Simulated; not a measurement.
# SrMg (Fm-3m): further runs

The runs below take SrMg through single point, relaxation of cell and atoms, with RPBE, PBEsol+D3(BJ).

Program: an electronic-structure code. These are calculated values, not measurements. Logs are shortened: lines on timing, memory, paths and dates and some standing lists are left out, and cuts for length are marked.

**1. Starting point**

It takes space group Fm-3m (No. 225, cubic). Conventional cell: a = 6.999 Å, b = 6.999 Å, c = 6.999 Å, α = 90.00°, β = 90.00°, γ = 90.00°. Around Sr (site symmetry m-3m) lie 6 Mg at 3.50 Å. Mg (site symmetry m-3m) is surrounded by 6 Sr at 3.50 Å.

The cell comes from a database or a generator and needn't be the stable form of this composition.

**2. Single point, RPBE**

input.yaml

```yaml
crystal:
  lattice:
    - [0.0, 3.499514, 3.499514]
    - [3.499514, 0.0, 3.499514]
    - [3.499514, 3.499514, 0.0]
  atoms:
    - { symbol: Sr, position: [0.5, 0.5, 0.5] }
    - { symbol: Mg, position: [0.0, 0.0, 0.0] }
kpoints:
  mp_grid: { grid: [7, 7, 7] }
scf:
  occupations: { method: gaussian, width: 0.02 }
hamiltonian:
  xc: rpbe
  pseudopotentials: { kind: all_electron, lapw: { basis_error: 0.001 } }
output:
  forces: true
  stress: true
  eigenvalues: true
```

Potentials or basis: all-electron LAPW, scalar-relativistic.

Command:

```bash
dft run input.yaml --threads 1 --pin off --max-ram 3072MiB --backend cpu --events-out ev --progress --plain --runs-dir out
```

The program printed:

```text
Warning: RAYON_NUM_THREADS=1 ignored (pool sized by the plan → 1); use --threads N
LAPW: plane waves up to 5.101 Å⁻¹, error target 1.0e-3 eV per atom; small_component_spin mean_spin; Mg in spheres of 1.620 Å, 10 of its electrons in bands, Dirac shells []; Sr in spheres of 1.880 Å, 20 of its electrons in bands, Dirac shells [] (how accurate: hamiltonian.pseudopotentials.lapw.basis_error, Limitations)
Engine: dft, aarch64-unknown-linux-gnu
Pseudopotentials: kind: all_electron
Pseudopotential: Sr, LAPW, valence charge 20, lapw/all_electron/scalar/gaussian/Sr, Koelling and Harmon's equation, gaussian nucleus
Pseudopotential: Mg, LAPW, valence charge 10, lapw/all_electron/scalar/gaussian/Mg, Koelling and Harmon's equation, gaussian nucleus
Functional definition: RPBE
  parameter kappa = 0.804
  parameter beta = 0.06672455060314922
  exchange = rpbe_x(kappa = kappa, mu = beta*pi^2/3)
  correlation = pbe_c(beta = beta)
Crystal: 2 atoms, lattice volume = 85.714 Å³
Basis set: ecut = 99.13412102312506 eV, 181 PW (Γ), exchange–correlation at level 2
Bands: 19, of which v1, the nominal top of the filled ones, is band 15 counted from 1 (14 counted from 0)
Symmetry: 48 space group operations
Space group: Fm-3m (ITA 225), of the structure as read, at distance tolerance 4.4e-5 Å
k-points: 20 of 343
Non-local potential: Sr, projectors of the file, none
Non-local potential: Mg, projectors of the file, none
Initial density: superposition of atomic densities (chi_scale 0.1, normalization cell, long waves kept (reshape's long-wave potential 0.00 eV rms))
Initial wavefunctions: plane waves of lowest kinetic energy (no species holds an atomic orbital)
Functional: x = rpbe, c = pbe(β = 0.06672455060314922)
iter 1 solved again at ethr=7.84e-5 eV; its pass at ethr=1.00e-1 eV (dr2=2.35e-2 eV) is discarded
SCF iter   1: F=—  HF=-91979.671500 eV  |F-HF|=—  |Δ(HF+E_count)|=         —  Δρ=3.77e-3  dr2=2.36e-2  ethr=7.84e-5  ⟨swp⟩=3.1  Hψ=2546  notcnv=0
preconditioner: auto → none  [insulator: Δε(μ)=0.089 eV  Ē_g=3.583 eV  σ=0.020 eV  W_gap=0.68  n_scr=14 (ndim 8)  ℏωp=8.0 eV  f_vac=0.000  D(μ)=1.61/eV (n_scr^D=14)  ε∞_Penn≈6.0]
SCF iter   2: F=—  HF=-91979.676113 eV  |F-HF|=—  |Δ(HF+E_count)|=   4.61e-3  Δρ=1.81e-3  dr2=5.19e-3  ethr=7.84e-5  ⟨swp⟩=2.2  Hψ=1224  notcnv=0
iter 3 solved again at ethr=4.09e-7 eV; its pass at ethr=1.73e-5 eV (dr2=1.23e-4 eV) is discarded
SCF iter   3: F=—  HF=-91979.680911 eV  |F-HF|=—  |Δ(HF+E_count)|=   4.80e-3  Δρ=2.69e-4  dr2=1.22e-4  ethr=4.09e-7  ⟨swp⟩=2.0  Hψ=2004  notcnv=0
SCF iter   4: F=—  HF=-91979.681134 eV  |F-HF|=—  |Δ(HF+E_count)|=         —  Δρ=5.84e-5  dr2=7.84e-6  ethr=4.08e-7  ⟨swp⟩=3.0  Hψ=1164  notcnv=0
the basis was enlarged: its passes take 99.8 KiB over the memory plan, 1 of 1 planned eigensolver slots
SCF iter   5: F=—  HF=-91979.681140 eV  |F-HF|=—  |Δ(HF+E_count)|=   5.92e-6  Δρ=5.06e-6  dr2=3.21e-8  ethr=2.61e-8  ⟨swp⟩=2.0  Hψ=1137  notcnv=0
SCF iter   6: F=-91979.681140 eV  HF=-91979.681140 eV  |F-HF|=3.23e-8  |Δ(HF+E_count)|=   2.27e-7  Δρ=1.34e-6  dr2=2.02e-9  ethr=1.07e-10  ⟨swp⟩=3.0  Hψ=1174  notcnv=0
SCF 1 converged in 6 iterations: F = -91979.681140 eV  dr2 = 2.02e-9
SCF converged after 6 iterations
Free energy (F): -91979.681140 eV
Harris-Foulkes:  -91979.681140 eV  (|F-HF|=3.23e-8)
Internal energy: -91979.680888 eV  (E = F + TS)
E sigma→0 (E₀):  -91979.681014 eV
Entropy (-TS):   -0.000252 eV (-0.126 meV/atom)
Fermi energy:    4.912766 eV
--- Per-component energies (eV) ---
  E_band       = -1686.602677
  E_kinetic    = 94556.525682
  E_xc         = -3318.661378
  E_electrostatic = -183217.545192  (all electrons and nuclei)
  E_smearing   = -0.000252  (= −TS)
  E_closure    = 0.000000  (closes the sum)
  E_atoms      = -91977.355836  (free atoms, spherical and without spin; not in F)
  Σ components = -91979.681140   (vs F -91979.681140, Δ=0.00e0)
  Basis errors (estimates in eV, not in F): energy 3.8e-4 per atom: plane waves 3.5e-4 (1.9e-4 summed), levels above the bands 0.0e0, relativity 2.0e-8, radial functions 3.2e-5, core shells 6.2e-8; eigenvalues (radial functions only) 2.3e-6; not estimated: angular momenta, meshes, grids; target (lapw.basis_error) 1.0e-3; muffin-tin radii Mg 1.620 Å, Sr 1.880 Å
--- Forces (eV/Å), atoms counted from 1 ---
  atom   1  Sr     0.00000000    -0.00000000     0.00000000
  atom   2  Mg    -0.00000000     0.00000000    -0.00000000
  max |Σ_I F_I| component: 2.67e-31 eV/Å
--- Stress (GPa, compression-positive) ---
        0.884648      -0.000000      -0.000000
       -0.000000       0.884648      -0.000000
       -0.000000      -0.000000       0.884648
  P = ⅓ Tr σ = 0.8846 GPa (8.846 kbar)
--- Band table (eV; the first three rows and the last of 20) ---
  k-point 0: bands = ["-118.4229", "-118.4229", "-118.4229", "-118.4220", "-118.4220", "-71.5123", "-38.0941", "-38.0941", "-38.0941", "-31.4658", "-13.4397", "-13.4397", "-13.4397", "0.4922", "6.8890", "6.8890", "6.8890", "7.5778", "7.5778"]
  k-point 1: bands = ["-118.4229", "-118.4229", "-118.4229", "-118.4220", "-118.4220", "-71.5123", "-38.0941", "-38.0941", "-38.0941", "-31.4655", "-13.4482", "-13.4408", "-13.4408", "0.7056", "6.2169", "6.7737", "6.7737", "7.3423", "7.3423"]
  k-point 2: bands = ["-118.4229", "-118.4229", "-118.4229", "-118.4220", "-118.4220", "-71.5123", "-38.0942", "-38.0941", "-38.0941", "-31.4647", "-13.4673", "-13.4435", "-13.4435", "1.3214", "4.9082", "6.2572", "6.2572", "7.8033", "7.8033"]
  k-point 19: bands = ["-118.4229", "-118.4229", "-118.4229", "-118.4220", "-118.4220", "-71.5123", "-38.0941", "-38.0941", "-38.0941", "-31.4636", "-13.4701", "-13.4679", "-13.4546", "2.8763", "4.3622", "4.5289", "5.5594", "7.6017", "8.5512"]
```

Run time: 2.5 s. Hardware: 1 thread of Arm Neoverse V2, shared host; peak memory 0.21 GiB.

What came out:

```
Free energy            : -91979.6811 eV
Pressure               : 0.9 GPa
Band gap on the k mesh : none (metal or under the smearing width)
```

**3. Relaxation of cell and atoms, PBEsol+D3(BJ)**

Edit input.yaml of step 2 so:

```diff
@@ -11,5 +11,6 @@
 scf:
-  occupations: { method: gaussian, width: 0.02 }
+  occupations: { method: methfessel_paxton, width: 0.1 }
 hamiltonian:
-  xc: rpbe
+  xc: pbesol
+  dispersion: d3bj
   pseudopotentials: { kind: all_electron, lapw: { basis_error: 0.001 } }
@@ -18,2 +19,5 @@
   stress: true
-  eigenvalues: true
+relax:
+  f_tol: 0.01
+  max_steps: 60
+  cell: {}
```

Potentials or basis: all-electron LAPW, scalar-relativistic.

Command:

```bash
dft run input.yaml --threads 1 --pin off --max-ram 3072MiB --backend cpu --events-out ev --progress --plain --runs-dir out
```

The program printed:

```text
Warning: RAYON_NUM_THREADS=1 ignored (pool sized by the plan → 1); use --threads N
The last accepted step is kept in <dir> (removed where the run ends without a failure and the disk answers)
LAPW: plane waves up to 5.324 Å⁻¹, error target 1.0e-3 eV per atom; small_component_spin mean_spin; Mg in spheres of 1.580 Å, 10 of its electrons in bands, Dirac shells []; Sr in spheres of 1.815 Å, 20 of its electrons in bands, Dirac shells [] (how accurate: hamiltonian.pseudopotentials.lapw.basis_error, Limitations)
[... 4 set-up lines as earlier in the session ...]
Functional definition: PBEsol
  exchange = pbesol_x
  correlation = pbesol_c
Crystal: 2 atoms, lattice volume = 85.714 Å³
Basis set: ecut = 107.99469787380515 eV, 229 PW (Γ), exchange–correlation at level 2
Bands: 19, of which v1, the nominal top of the filled ones, is band 15 counted from 1 (14 counted from 0)
[... 1 set-up line as earlier in the session ...]
[... 75 lines left out ...]
  E_disp       = -0.458161  (pairwise vdW)
  E_smearing   = 0.001095  (= −TS)
  E_closure    = 0.000000  (closes the sum)
  E_atoms      = -91903.231940  (free atoms, spherical and without spin; not in F)
  Σ components = -91906.733327   (vs F -91906.733327, Δ=0.00e0)
  Basis errors (estimates in eV, not in F): energy 4.2e-4 per atom: plane waves 4.1e-4 (2.3e-4 summed), levels above the bands 1.8e-266, relativity 1.1e-8, radial functions 1.2e-5, core shells 4.0e-7; eigenvalues (radial functions only) 1.2e-6; not estimated: angular momenta, meshes, grids; target (lapw.basis_error) 1.0e-3; muffin-tin radii Mg 1.536 Å, Sr 1.765 Å
--- Forces (eV/Å), atoms counted from 1 ---
  atom   1  Sr     0.00000000     0.00000000    -0.00000000
  atom   2  Mg    -0.00000000     0.00000000     0.00000000
  max |Σ_I F_I| component: 2.89e-30 eV/Å
--- Stress (GPa, compression-positive) ---
        0.002207      -0.000000       0.000000
       -0.000000       0.002207       0.000000
        0.000000       0.000000       0.002207
  P = ⅓ Tr σ = 0.0022 GPa (0.022 kbar)
--- Relaxed structure (4 steps of the walk, 4 accepted, 1 SCFs on fresh bases) ---
  F+E_penalty+E_count = -91906.73332715 eV   max|allowed force component| = 1.972e-30 eV/Å   (the final SCF, on the basis selected at the relaxed cell)
  cell:  # Å, volume = 78.8748 Å³
    - [3.261038106967355e-33, 3.4038420823557396, 3.4038420823557396]
    - [3.4038420823557396, 2.579532085739215e-33, 3.4038420823557396]
    - [3.4038420823557396, 3.4038420823557396, -3.1846075205597454e-35]
  atoms:
    - { symbol: Sr, position: [0.49999999999999994, 0.49999999999999994, 0.49999999999999994] }
    - { symbol: Mg, position: [-2.006455636100683e-36, 4.872820830529866e-36, 2.5797286749865916e-36] }
```

Wall time 6.7 s (1 thread of Arm Neoverse V2, shared host); peak memory 0.23 GiB.

What came out:

| Item | Value |
| --- | --- |
| Free energy | -91906.7333 eV |
| Relaxed volume | 39.44 Å³/atom |
| Relaxed cell | a = 4.814 Å, b = 4.814 Å, c = 4.814 Å, α = 60.00°, β = 60.00°, γ = 60.00° |
| Space group after relaxing (to 0.05 Å) | Fm-3m (No. 225) |
| Energy gained by relaxing | 14.2 meV/atom |
| Ionic steps | 5 |
| Pressure after relaxing | 0.0 GPa |

Step by step:
| step | energy change (eV) | largest force (eV/Å) | volume (Å³) |
| --- | --- | --- | --- |
| 1 | 0.0000 | 0.0000 | 85.71 |
| 2 | -0.0209 | 0.0000 | 82.29 |
| 3 | -0.0283 | 0.0000 | 78.50 |
| 4 | -0.0284 | 0.0000 | 78.87 |
| 5 | -0.0284 | 0.0000 | 78.87 |

Final structure:
```yaml
crystal:
  lattice:
    - [0.00000, 3.40384, 3.40384]
    - [3.40384, 0.00000, 3.40384]
    - [3.40384, 3.40384, 0.00000]
  atoms:
    - { symbol: Sr, position: [0.50000, 0.50000, 0.50000] }
    - { symbol: Mg, position: [0.00000, 0.00000, 0.00000] }
```
